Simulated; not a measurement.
**Ga: relaxation**

Aim: relax the structure. Runs: cell and atoms relaxed (PAW); volume scaled by 0.980, atoms relaxed (PAW); volume scaled by 1.020, atoms relaxed (PAW).

Method: DFT PBEsol, frozen-core PAW, scalar-relativistic unless said.

5 further runs of the same task are left out: 5 set aside as unsound or not needed.

**1. The system as given**

It takes space group C2/c (No. 15, monoclinic). The conventional cell has a = 2.766 Å, b = 8.053 Å, c = 3.332 Å, α = 90.00°, β = 92.02°, γ = 90.00°. Ga (site symmetry 2) has 8 Ga at 2.69 to 2.92 Å as nearest neighbours.

Structure file:

```cif
data_structure
_symmetry_space_group_name_H-M 'C2/c'
_symmetry_Int_Tables_number 15
_cell_length_a 2.7660
_cell_length_b 8.0530
_cell_length_c 3.3320
_cell_angle_alpha 90.000
_cell_angle_beta 92.020
_cell_angle_gamma 90.000
_cell_volume 74.17
loop_
_atom_site_label
_atom_site_type_symbol
_atom_site_symmetry_multiplicity
_atom_site_Wyckoff_symbol
_atom_site_fract_x
_atom_site_fract_y
_atom_site_fract_z
_atom_site_occupancy
Ga1 Ga 4 e 0.50000 0.63100 0.25000 1
```

Cartesian axes are those of the input's lattice vectors. The structure goes back to a database entry.

**2. Cell and atoms relaxed, PAW**

Contents of input.yaml:

```yaml
crystal:
  lattice:
    - [1.383, -4.0265, 0.0]
    - [1.383, 4.0265, 0.0]
    - [-0.1174474948, 0.0, 3.3299294416]
  atoms:
    - { symbol: Ga, position: [0.869, 0.131, 0.25] }
    - { symbol: Ga, position: [0.131, 0.869, 0.75] }
kpoints:
  mp_grid: { grid: [12, 12, 10] }
scf:
  occupations: { method: fermi_dirac, width: 0.1 }
hamiltonian:
  xc: pbesol
  pseudopotentials: { kind: paw }
relax:
  f_tol: 0.002
  max_steps: 80
  cell: {}
output:
  forces: true
  stress: true
  write_density: true
  write_potential: true
  elf: true
  volumetric_format: npy
```

The run is started by

```
> dft run input.yaml --threads 1 --pin off --max-ram 3072MiB --backend cpu --events-out ev --progress --plain --runs-dir out
```

Output (excerpt; [...] marks lines left out):

```text
[...]
Pseudopotentials: kind: paw
Pseudopotential: Ga, paw, valence charge 13, recommended cutoff 420 eV (normal), Ga.paw
Functional definition: PBEsol
[...]
Crystal: 2 atoms, lattice volume = 37.086 Å³
Basis set: ecut = 420 eV, 721 PW (Γ), exchange–correlation on 60×60×48 points (8 copies of the dense FFT grid, shifted against one another)
Bands: 17, of which v1, the nominal top of the filled ones, is band 13 counted from 1 (12 counted from 0)
Symmetry: 4 space group operations
Space group: C2/c (ITA 15), of the structure as read, at distance tolerance 3.3e-5 Å
k-points: 398 of 1440
[...]
SCF iter   1: F=—  HF=-7486.385533 eV  |F-HF|=—  |Δ(HF+E_count)|=         —  Δρ=2.17e-3  dr2=1.36e-3  ethr=1.77e-3  ⟨swp⟩=5.1  Hψ=31396  notcnv=0
[...]
relax step   1: F+E_penalty+E_count = -7486.38412679 eV  Δ(F+E_penalty+E_count) = +0.000e0 eV  max|allowed force component| = 1.758e-1 eV/Å  Δτ_max = 0.0000 Å  P = -1.740 GPa  Ω = 37.086 Å³  (7 SCF iters, dr2 threshold 1.00e-7 eV, accepted)
[...]
relax step   4: F+E_penalty+E_count = -7486.39636335 eV  Δ(F+E_penalty+E_count) = -3.419e-4 eV  max|allowed force component| = 1.168e-2 eV/Å  Δτ_max = 0.0004 Å  P = +0.041 GPa  Ω = 35.847 Å³  energy of the carried Pulay correction = +3.291e-4 eV  (3 SCF iters, dr2 threshold 1.38e-7 eV, accepted)
[...]
relax step   5: F+E_penalty+E_count = -7486.39293802 eV  Δ(F+E_penalty+E_count) = +3.425e-3 eV  max|allowed force component| = 1.635e-2 eV/Å  Δτ_max = 0.0094 Å  P = +0.419 GPa  Ω = 35.555 Å³  energy of the carried Pulay correction = +4.083e-4 eV  (6 SCF iters, dr2 threshold 1.47e-7 eV, [...]
SCF iter   6: F=—  HF=-7486.397369 eV  |F-HF|=—  |Δ(HF+E_count)|=   2.18e-9  Δρ=3.94e-6  dr2=5.92e-9  ethr=5.15e-10  ⟨swp⟩=2.0  Hψ=11866  notcnv=0
```

**3. More of the same log: cell and atoms relaxed by PAW**

The log, continued:

```text
SCF iter   7: F=—  HF=-7486.397369 eV  |F-HF|=—  |Δ(HF+E_count)|=  9.28e-11  Δρ=6.93e-7  dr2=1.53e-10  ethr=2.28e-11  ⟨swp⟩=2.9  Hψ=12393  notcnv=0
SCF iter   8: F=-7486.397369 eV  HF=-7486.397369 eV  |F-HF|=1.82e-12  |Δ(HF+E_count)|=  9.09e-13  Δρ=2.06e-7  dr2=1.63e-11  ethr=1.00e-12  ⟨swp⟩=5.9  Hψ=33130  notcnv=0
SCF 6 converged in 8 iterations: F = -7486.397369 eV  dr2 = 1.63e-11
relax step   6: F+E_penalty+E_count = -7486.39736902 eV  Δ(F+E_penalty+E_count) = -1.006e-3 eV  max|allowed force component| = 1.589e-2 eV/Å  Δτ_max = 0.0025 Å  P = -0.057 GPa  Ω = 35.877 Å³  energy of the carried Pulay correction = +3.210e-4 eV  (8 SCF iters, accepted)
Crystal: 2 atoms, lattice volume = 35.756 Å³
Basis set: ecut = 420 eV, 707 PW (Γ), exchange–correlation on 60×60×48 points (8 copies of the dense FFT grid, shifted against one another)
iter 1 solved again at ethr=4.20e-7 eV; its pass at ethr=3.10e-3 eV (dr2=1.09e-4 eV) is discarded
SCF iter   1: F=—  HF=-7486.398713 eV  |F-HF|=—  |Δ(HF+E_count)|=         —  Δρ=6.98e-4  dr2=9.42e-5  ethr=4.20e-7  ⟨swp⟩=2.9  Hψ=50315  notcnv=0
preconditioner: auto → Kerker (q_TF=auto, 2.587 Å⁻¹)  [metal: Δε(μ)=0.009 eV  Ē_g=17.367 eV  σ=0.100 eV  W_gap=0.02  n_scr=12 (ndim 8)  ℏωp=31.7 eV  f_vac=0.000  D(μ)=0.60/eV (n_scr^D=2)]
SCF iter   2: F=—  HF=-7486.398713 eV  |F-HF|=—  |Δ(HF+E_count)|=   1.10e-7  Δρ=4.34e-4  dr2=4.05e-5  ethr=3.62e-7  ⟨swp⟩=1.0  Hψ=6766  notcnv=0
SCF iter   3: F=—  HF=-7486.398715 eV  |F-HF|=—  |Δ(HF+E_count)|=   2.46e-6  Δρ=8.50e-5  dr2=1.33e-6  ethr=1.56e-7  ⟨swp⟩=2.6  Hψ=12058  notcnv=0
SCF iter   4: F=-7486.398713 eV  HF=-7486.398713 eV  |F-HF|=2.23e-8  |Δ(HF+E_count)|=   2.19e-6  Δρ=3.72e-5  dr2=1.73e-7  ethr=7.69e-10  ⟨swp⟩=10.1  Hψ=62036  notcnv=0
SCF 7 converged in 4 iterations: F = -7486.398713 eV  dr2 = 1.73e-7
relax step   7: F+E_penalty+E_count = -7486.39871319 eV  Δ(F+E_penalty+E_count) = -1.344e-3 eV  max|allowed force component| = 2.221e-2 eV/Å  Δτ_max = 0.0028 Å  P = +0.119 GPa  Ω = 35.756 Å³  energy of the carried Pulay correction = +3.538e-4 eV  (4 SCF iters, dr2 threshold 2.00e-7 eV, accepted)
Crystal: 2 atoms, lattice volume = 35.811 Å³
Basis set: ecut = 420 eV, 699 PW (Γ), exchange–correlation on 60×60×48 points (8 copies of the dense FFT grid, shifted against one another)
iter 1 solved again at ethr=4.72e-7 eV; its pass at ethr=3.10e-3 eV (dr2=1.23e-4 eV) is discarded
SCF iter   1: F=—  HF=-7486.399282 eV  |F-HF|=—  |Δ(HF+E_count)|=         —  Δρ=6.55e-4  dr2=9.01e-5  ethr=4.72e-7  ⟨swp⟩=3.0  Hψ=51922  notcnv=0
preconditioner: auto → Kerker (q_TF=auto, 2.587 Å⁻¹)  [metal: Δε(μ)=0.003 eV  Ē_g=17.359 eV  σ=0.100 eV  W_gap=0.01  n_scr=12 (ndim 8)  ℏωp=31.6 eV  f_vac=0.000  D(μ)=0.59/eV (n_scr^D=2)]
SCF iter   2: F=—  HF=-7486.399285 eV  |F-HF|=—  |Δ(HF+E_count)|=   3.49e-6  Δρ=4.14e-4  dr2=3.94e-5  ethr=3.47e-7  ⟨swp⟩=1.0  Hψ=6766  notcnv=0
SCF iter   3: F=—  HF=-7486.399289 eV  |F-HF|=—  |Δ(HF+E_count)|=   3.99e-6  Δρ=6.25e-5  dr2=7.04e-7  ethr=1.51e-7  ⟨swp⟩=2.1  Hψ=11930  notcnv=0
SCF iter   4: F=-7486.399288 eV  HF=-7486.399288 eV  |F-HF|=3.01e-9  |Δ(HF+E_count)|=   1.02e-6  Δρ=3.53e-5  dr2=1.64e-7  ethr=7.69e-10  ⟨swp⟩=10.8  Hψ=63302  notcnv=0
SCF 8 converged in 4 iterations: F = -7486.399288 eV  dr2 = 1.64e-7
relax step   8: F+E_penalty+E_count = -7486.39928832 eV  Δ(F+E_penalty+E_count) = -5.751e-4 eV  max|allowed force component| = 4.679e-3 eV/Å  Δτ_max = 0.0028 Å  P = +0.021 GPa  Ω = 35.811 Å³  energy of the carried Pulay correction = +3.388e-4 eV  (4 SCF iters, dr2 threshold 2.00e-7 eV, accepted)
Crystal: 2 atoms, lattice volume = 35.834 Å³
iter 1 solved again at ethr=5.34e-8 eV; its pass at ethr=3.10e-3 eV (dr2=1.39e-5 eV) is discarded
SCF iter   1: F=—  HF=-7486.399565 eV  |F-HF|=—  |Δ(HF+E_count)|=         —  Δρ=2.41e-4  dr2=9.57e-6  ethr=5.34e-8  ⟨swp⟩=4.3  Hψ=49789  notcnv=0
preconditioner: auto → Kerker (q_TF=auto, 2.586 Å⁻¹)  [metal: Δε(μ)=0.007 eV  Ē_g=17.359 eV  σ=0.100 eV  W_gap=0.02  n_scr=12 (ndim 8)  ℏωp=31.6 eV  f_vac=0.000  D(μ)=0.58/eV (n_scr^D=2)]
SCF iter   2: F=—  HF=-7486.399564 eV  |F-HF|=—  |Δ(HF+E_count)|=   9.30e-7  Δρ=1.49e-4  dr2=4.10e-6  ethr=3.68e-8  ⟨swp⟩=1.0  Hψ=6767  notcnv=0
SCF iter   3: F=-7486.399565 eV  HF=-7486.399565 eV  |F-HF|=5.66e-9  |Δ(HF+E_count)|=   6.67e-7  Δρ=1.44e-5  dr2=2.43e-8  ethr=5.24e-10  ⟨swp⟩=8.3  Hψ=51341  notcnv=0
SCF 9 converged in 3 iterations: F = -7486.399565 eV  dr2 = 2.43e-8
relax step   9: F+E_penalty+E_count = -7486.39956464 eV  Δ(F+E_penalty+E_count) = -2.763e-4 eV  max|allowed force component| = 9.635e-4 eV/Å  Δτ_max = 0.0006 Å  P = -0.018 GPa  Ω = 35.834 Å³  energy of the carried Pulay correction = +3.327e-4 eV  (3 SCF iters, dr2 threshold 1.36e-7 eV, accepted)
Initial wavefunctions: pseudopotential atomic-orbital guess (no wavefunctions were taken with the density)
iter 1 solved again at ethr=1.43e-7 eV; its pass at ethr=3.10e-3 eV (dr2=3.73e-5 eV) is discarded
SCF iter   1: F=—  HF=-7486.399196 eV  |F-HF|=—  |Δ(HF+E_count)|=         —  Δρ=3.67e-4  dr2=1.36e-6  ethr=1.43e-7  ⟨swp⟩=2.8  Hψ=45899  notcnv=0
preconditioner: auto → Kerker (q_TF=auto, 2.586 Å⁻¹)  [metal: Δε(μ)=0.007 eV  Ē_g=17.359 eV  σ=0.100 eV  W_gap=0.02  n_scr=12 (ndim 8)  ℏωp=31.6 eV  f_vac=0.000  D(μ)=0.59/eV (n_scr^D=2)]
SCF iter   2: F=—  HF=-7486.399206 eV  |F-HF|=—  |Δ(HF+E_count)|=   9.60e-6  Δρ=1.93e-4  dr2=7.67e-7  ethr=5.23e-9  ⟨swp⟩=2.0  Hψ=10751  notcnv=0
SCF iter   3: F=—  HF=-7486.399209 eV  |F-HF|=—  |Δ(HF+E_count)|=   3.13e-6  Δρ=4.82e-5  dr2=3.39e-8  ethr=2.95e-9  ⟨swp⟩=2.0  Hψ=10682  notcnv=0
SCF iter   4: F=—  HF=-7486.399209 eV  |F-HF|=—  |Δ(HF+E_count)|=   1.43e-7  Δρ=7.46e-6  dr2=3.99e-9  ethr=1.30e-10  ⟨swp⟩=2.0  Hψ=11771  notcnv=0
SCF iter   5: F=—  HF=-7486.399209 eV  |F-HF|=—  |Δ(HF+E_count)|=   7.04e-9  Δρ=1.22e-6  dr2=1.75e-10  ethr=1.53e-11  ⟨swp⟩=2.0  Hψ=11927  notcnv=0
SCF iter   6: F=-7486.399209 eV  HF=-7486.399209 eV  |F-HF|=1.82e-12  |Δ(HF+E_count)|=  1.28e-10  Δρ=1.77e-7  dr2=9.64e-12  ethr=1.00e-12  ⟨swp⟩=5.6  Hψ=29834  notcnv=0
SCF 10 converged in 6 iterations: F = -7486.399209 eV  dr2 = 9.64e-12
relax step  10: F+E_penalty+E_count = -7486.39920900 eV  Δ(F+E_penalty+E_count) = +3.556e-4 eV  max|allowed force component| = 8.982e-4 eV/Å  Δτ_max = 0.0000 Å  P = -0.018 GPa  Ω = 35.834 Å³  stress off target by 4.07e-2 GPa  SCF on the basis re-selected at this cell (its energy is not comparable with the rows above)  (6 SCF iters)
basis re-selected at this cell: Δ(F+E_penalty+E_count) = +3.556e-4 eV, ΔP = +0.000 GPa vs the last step (what re-selecting the basis moved, of the pressure what is left beyond the Pulay correction that the steps carried, after the strain that the cell walked since its last selection, with what the two solves' SCF thresholds leave and, on support functions, any second-order correction that the steps lacked; it is no measure of the basis error at this ecutwfc). This SCF's stress stands 4.07e-2 GPa from its target on what of the cell is left free (relax.cell.stress_tol is 5.00e-2 GPa) and its largest allowed force component is 8.98e-4 eV/Å (relax.f_tol is 2.00e-3 eV/Å): within both
SCF converged after 6 iterations
Free energy (F): -7486.399209 eV
Harris-Foulkes:  -7486.399209 eV  (|F-HF|=1.82e-12)
Internal energy: -7486.379252 eV  (E = F + TS)
E sigma→0 (E₀):  -7486.389230 eV
Entropy (-TS):   -0.019957 eV (-9.979 meV/atom)
Fermi energy:    10.249510 eV
--- Per-component energies (eV) ---
  E_band       = -59.697361
  E_kinetic    = 231.047782
  E_local      = -3538.778206  (includes V_loc(G=0)·N_el)
  E_nonlocal   = 847.200395
  E_hartree    = 1665.388184
  E_xc         = -138.307546
  E_vxc        = -117.526223  (∫ρ·V_xc dr)
  E_paw        = -3893.054062  (= ΣΔE_a)
  E_vpaw       = -812.417421  (= ΣTr[D̂ρ^β])
  E_aug_tail   = -0.000218  (compensation charges beyond the density's cutoff)
  E_ewald      = -2661.601536
  E_core_change = 1.725956  (= ΣΔE_core)
  E_smearing   = -0.019957  (= −TS)
  E_closure    = -0.000000  (closes the sum)
  Σ components = -7486.399209   (vs F -7486.399209, Δ=0.00e0)
--- Forces (eV/Å), atoms counted from 1 ---
  atom   1  Ga    -0.00000000     0.00089819     0.00000000
  atom   2  Ga     0.00000000    -0.00089819     0.00000000
  max |Σ_I F_I| component: 0.00e0 eV/Å
--- Stress (GPa, compression-positive) ---
       -0.032224      -0.000000      -0.010846
       -0.000000       0.005706       0.000000
       -0.010846       0.000000      -0.026950
  P = ⅓ Tr σ = -0.0178 GPa (-0.178 kbar)
--- Band table (eV; the first three rows and the last of 398) ---
  k-point 0: bands = ["-4.9374", "-4.8945", "-4.8933", "-4.8671", "-4.5590", "-4.5473", "-4.5452", "-4.5140", "-4.5081", "-4.3868", "-1.2868", "7.5367", "7.9958", "12.5850", "16.3355", "20.2542", "20.6724"]
  k-point 1: bands = ["-4.9362", "-4.8926", "-4.8924", "-4.8443", "-4.5745", "-4.5687", "-4.5449", "-4.4953", "-4.4951", "-4.4055", "-1.1374", "7.7117", "7.9626", "11.3137", "18.0271", "19.4416", "19.8428"]
  k-point 2: bands = ["-4.9428", "-4.8917", "-4.8562", "-4.8004", "-4.6017", "-4.5998", "-4.5483", "-4.4742", "-4.4713", "-4.4549", "-0.6873", "7.4142", "8.2301", "9.9924", "17.3677", "17.5142", "20.7910"]
  k-point 397: bands = ["-4.8868", "-4.8868", "-4.8215", "-4.8215", "-4.5784", "-4.5784", "-4.5238", "-4.5238", "-4.5122", "-4.5122", "4.1536", "4.1536", "5.6959", "5.6959", "21.1553", "21.1553", "21.9718"]
--- Relaxed structure (9 steps of the walk, 8 accepted, 1 SCFs on fresh bases) ---
  F+E_penalty+E_count = -7486.39920900 eV   max|allowed force component| = 8.982e-4 eV/Å   (the final SCF, on the basis selected at the relaxed cell)
  cell:  # Å, volume = 35.8338 Å³
    - [1.3542312358927038, -4.128812547224403, 0.024564729076811682]
    - [1.3542312358927038, 4.128812547224403, 0.024564729076811634]
    - [-0.05585846092386347, -1.8456496844858347e-17, 3.203373110241572]
  atoms:
    - { symbol: Ga, position: [0.867715282985825, 0.13228471701417488, 0.25000000000000006] }
    - { symbol: Ga, position: [0.13228471701417488, 0.8677152829858251, 0.7499999999999999] }
```

It took 64 s on 1 thread of Intel Xeon 6975P-C (Granite Rapids), shared host; peak memory 0.55 GiB.

The steps of the relaxation:

```
step  energy from step 1 (eV/cell)  largest force component (eV/Å)  pressure (GPa)  volume (Å³)
   1                        0.0000                          0.1758           -1.74        37.09
   2                       -0.0114                          0.0329            0.28        35.72
   3                       -0.0119                          0.0031            0.00        35.88
   4                       -0.0122                          0.0117            0.04        35.85
  5x                       -0.0088                          0.0164            0.42        35.55
   6                       -0.0132                          0.0159           -0.06        35.88
   7                       -0.0146                          0.0222            0.12        35.76
   8                       -0.0152                          0.0047            0.02        35.81
   9                       -0.0154                          0.0010           -0.02        35.83
  10                       -0.0151                          0.0009           -0.02        35.83
```

Step 1 is the start. Step 10 repeats the geometry before on a plane-wave basis chosen anew for that cell, so the energy can jump there without any move; the table keeps such jumps. 1 step was tried and not accepted (marked x).

| input's cell | before | after | change |
| --- | --- | --- | --- |
| a (Å) | 4.257 | 4.345 | +2.1 % |
| b (Å) | 4.257 | 4.345 | +2.1 % |
| c (Å) | 3.332 | 3.204 | -3.8 % |
| α (°) | 90.66 | 89.99 | -0.67° |
| β (°) | 90.66 | 89.99 | -0.67° |
| γ (°) | 142.09 | 143.68 | +1.59° |
| volume (Å³/atom) | 18.54 | 17.92 | -3.4 % |

The largest move, 0.01 Å, apart from the change of the cell, is shared by several atoms, Ga1 among them.

**4. Volume scaled by 0.980, atoms relaxed, PAW**

Contents of input.yaml:

```yaml
crystal:
  lattice:
    - [1.34514216179, -4.10110156095, 0.02439986016]
    - [1.34514216179, 4.10110156095, 0.02439986016]
    - [-0.05548356063, 0.0, 3.18187331405]
  atoms:
    - { symbol: Ga, position: [0.867715282986, 0.132284717014, 0.25] }
    - { symbol: Ga, position: [0.132284717014, 0.867715282986, 0.75] }
kpoints:
  mp_grid: { grid: [12, 12, 10] }
scf:
  occupations: { method: fermi_dirac, width: 0.1 }
hamiltonian:
  xc: pbesol
  pseudopotentials: { kind: paw }
relax:
  f_tol: 0.002
  max_steps: 80
output:
  forces: true
  stress: true
```

The run is started by

```
> dft run input.yaml --threads 1 --pin off --max-ram 3072MiB --backend cpu --events-out ev --progress --plain --runs-dir out
```

Output (excerpt; [...] marks lines left out):

```text
Warning: output.stress: scf.convergence.dr2_threshold = 4e-9 eV (the default of a walk held to its f_tol) is looser than the 2e-10 eV advised for a printed stress (1e-10 eV for each atom of the cell: 2). What an SCF threshold leaves in a stress goes as its square root, and in the free [...]
[... 3 set-up lines as earlier in the session ...]
[...]
Crystal: 2 atoms, lattice volume = 35.117 Å³
Basis set: ecut = 420 eV, 683 PW (Γ), exchange–correlation on 60×60×48 points (8 copies of the dense FFT grid, shifted against one another)
Bands: 17, of which v1, the nominal top of the filled ones, is band 13 counted from 1 (12 counted from 0)
[... 2 set-up lines as earlier in the session ...]
k-points: 398 of 1440
[...]
relax step   2: F+E_penalty+E_count = -7486.39646285 eV  Δ(F+E_penalty+E_count) = -2.031e-8 eV  max|allowed force component| = 1.560e-4 eV/Å  Δτ_max = 0.0000 Å  (3 SCF iters, accepted)
SCF converged after 3 iterations
Free energy (F): -7486.396463 eV
[...]
E sigma→0 (E₀):  -7486.386770 eV
Entropy (-TS):   -0.019386 eV (-9.693 meV/atom)
Fermi energy:    10.542494 eV
[...]
--- Forces (eV/Å), atoms counted from 1 ---
  atom   1  Ga     0.00000000     0.00015603     0.00000000
  atom   2  Ga    -0.00000000    -0.00015603    -0.00000000
[...]
--- Stress (GPa, compression-positive) ---
        1.224907       0.000000      -0.011959
        0.000000       1.322108      -0.000000
       -0.011959      -0.000000       1.268248
  P = ⅓ Tr σ = 1.2718 GPa (12.718 kbar)
--- Relaxed structure (2 steps of the walk, 2 accepted, 0 SCFs on fresh bases) ---
  F+E_penalty+E_count = -7486.39646285 eV   max|allowed force component| = 1.560e-4 eV/Å
  atoms:
    - { symbol: Ga, position: [0.867715282986, 0.13228471701400002, 0.24999999999999992] }
    - { symbol: Ga, position: [0.13228471701400002, 0.867715282986, 0.75] }
```

Wall time 10 s (1 thread of Intel Xeon 6975P-C (Granite Rapids), shared host); peak memory 0.51 GiB.

Relaxation path:

| step | energy from step 1 (eV/cell) | largest force component (eV/Å) |
| --- | --- | --- |
| 1 | 0.0000 | 0.0002 |
| 2 | 0.0000 | 0.0002 |

Step 1 is the start. Step 2 solves the same geometry again.

**5. Volume scaled by 1.020, atoms relaxed, PAW**

Edit input.yaml of step 4 so:

```diff
@@ -2,5 +2,5 @@
   lattice:
-    - [1.34514216179, -4.10110156095, 0.02439986016]
-    - [1.34514216179, 4.10110156095, 0.02439986016]
-    - [-0.05548356063, 0.0, 3.18187331405]
+    - [1.36319991605, -4.15615647355, 0.02472741414]
+    - [1.36319991605, 4.15615647355, 0.02472741414]
+    - [-0.05622839529, 0.0, 3.22458811996]
   atoms:
```

The run is started by

```
> dft run input.yaml --threads 1 --pin off --max-ram 3072MiB --backend cpu --events-out ev --progress --plain --runs-dir out
```

Output (excerpt; [...] marks lines left out):

```text
Warning: output.stress: scf.convergence.dr2_threshold = 4e-9 eV (the default of a walk held to its f_tol) is looser than the 2e-10 eV advised for a printed stress (1e-10 eV for each atom of the cell: 2). What an SCF threshold leaves in a stress goes as its square root, and in the free [...]
[... 3 set-up lines as earlier in the session ...]
[...]
Crystal: 2 atoms, lattice volume = 36.550 Å³
Basis set: ecut = 420 eV, 731 PW (Γ), exchange–correlation on 60×60×48 points (8 copies of the dense FFT grid, shifted against one another)
Bands: 17, of which v1, the nominal top of the filled ones, is band 13 counted from 1 (12 counted from 0)
[... 2 set-up lines as earlier in the session ...]
k-points: 398 of 1440
[...]
relax step   2: F+E_penalty+E_count = -7486.39652411 eV  Δ(F+E_penalty+E_count) = -1.326e-8 eV  max|allowed force component| = 1.138e-3 eV/Å  Δτ_max = 0.0000 Å  (4 SCF iters, accepted)
SCF converged after 4 iterations
Free energy (F): -7486.396524 eV
[...]
E sigma→0 (E₀):  -7486.386216 eV
Entropy (-TS):   -0.020617 eV (-10.308 meV/atom)
Fermi energy:    9.968097 eV
[...]
--- Forces (eV/Å), atoms counted from 1 ---
  atom   1  Ga     0.00000000     0.00113826     0.00000000
  atom   2  Ga    -0.00000000    -0.00113826    -0.00000000
[...]
--- Stress (GPa, compression-positive) ---
       -1.138773       0.000000      -0.009514
        0.000000      -1.166366      -0.000000
       -0.009514      -0.000000      -1.169957
  P = ⅓ Tr σ = -1.1584 GPa (-11.584 kbar)
--- Relaxed structure (2 steps of the walk, 2 accepted, 0 SCFs on fresh bases) ---
  F+E_penalty+E_count = -7486.39652411 eV   max|allowed force component| = 1.138e-3 eV/Å
  atoms:
    - { symbol: Ga, position: [0.867715282986, 0.13228471701399994, 0.24999999999999997] }
    - { symbol: Ga, position: [0.1322847170139999, 0.867715282986, 0.7499999999999999] }
```

Wall time 10 s (1 thread of Intel Xeon 6975P-C (Granite Rapids), shared host); peak memory 0.52 GiB.

Step by step:

```csv
step,energy from step 1 (eV/cell),largest force component (eV/Å)
1,0.0000,0.0011
2,0.0000,0.0011
```

Step 1 is the start. Step 2 solves the same geometry again.

**6. What came out**

| quantity | value |
| --- | --- |
| cell | a = 4.345 Å, b = 4.345 Å, c = 3.204 Å, α = 89.99°, β = 89.99°, γ = 143.68° |
| volume | 17.917 Å³/atom |

What this shows: The volume changes by -3.4 %. Cautions: frozen-core PAW files fitted under PBE, their cores solved anew for the functional of the run.
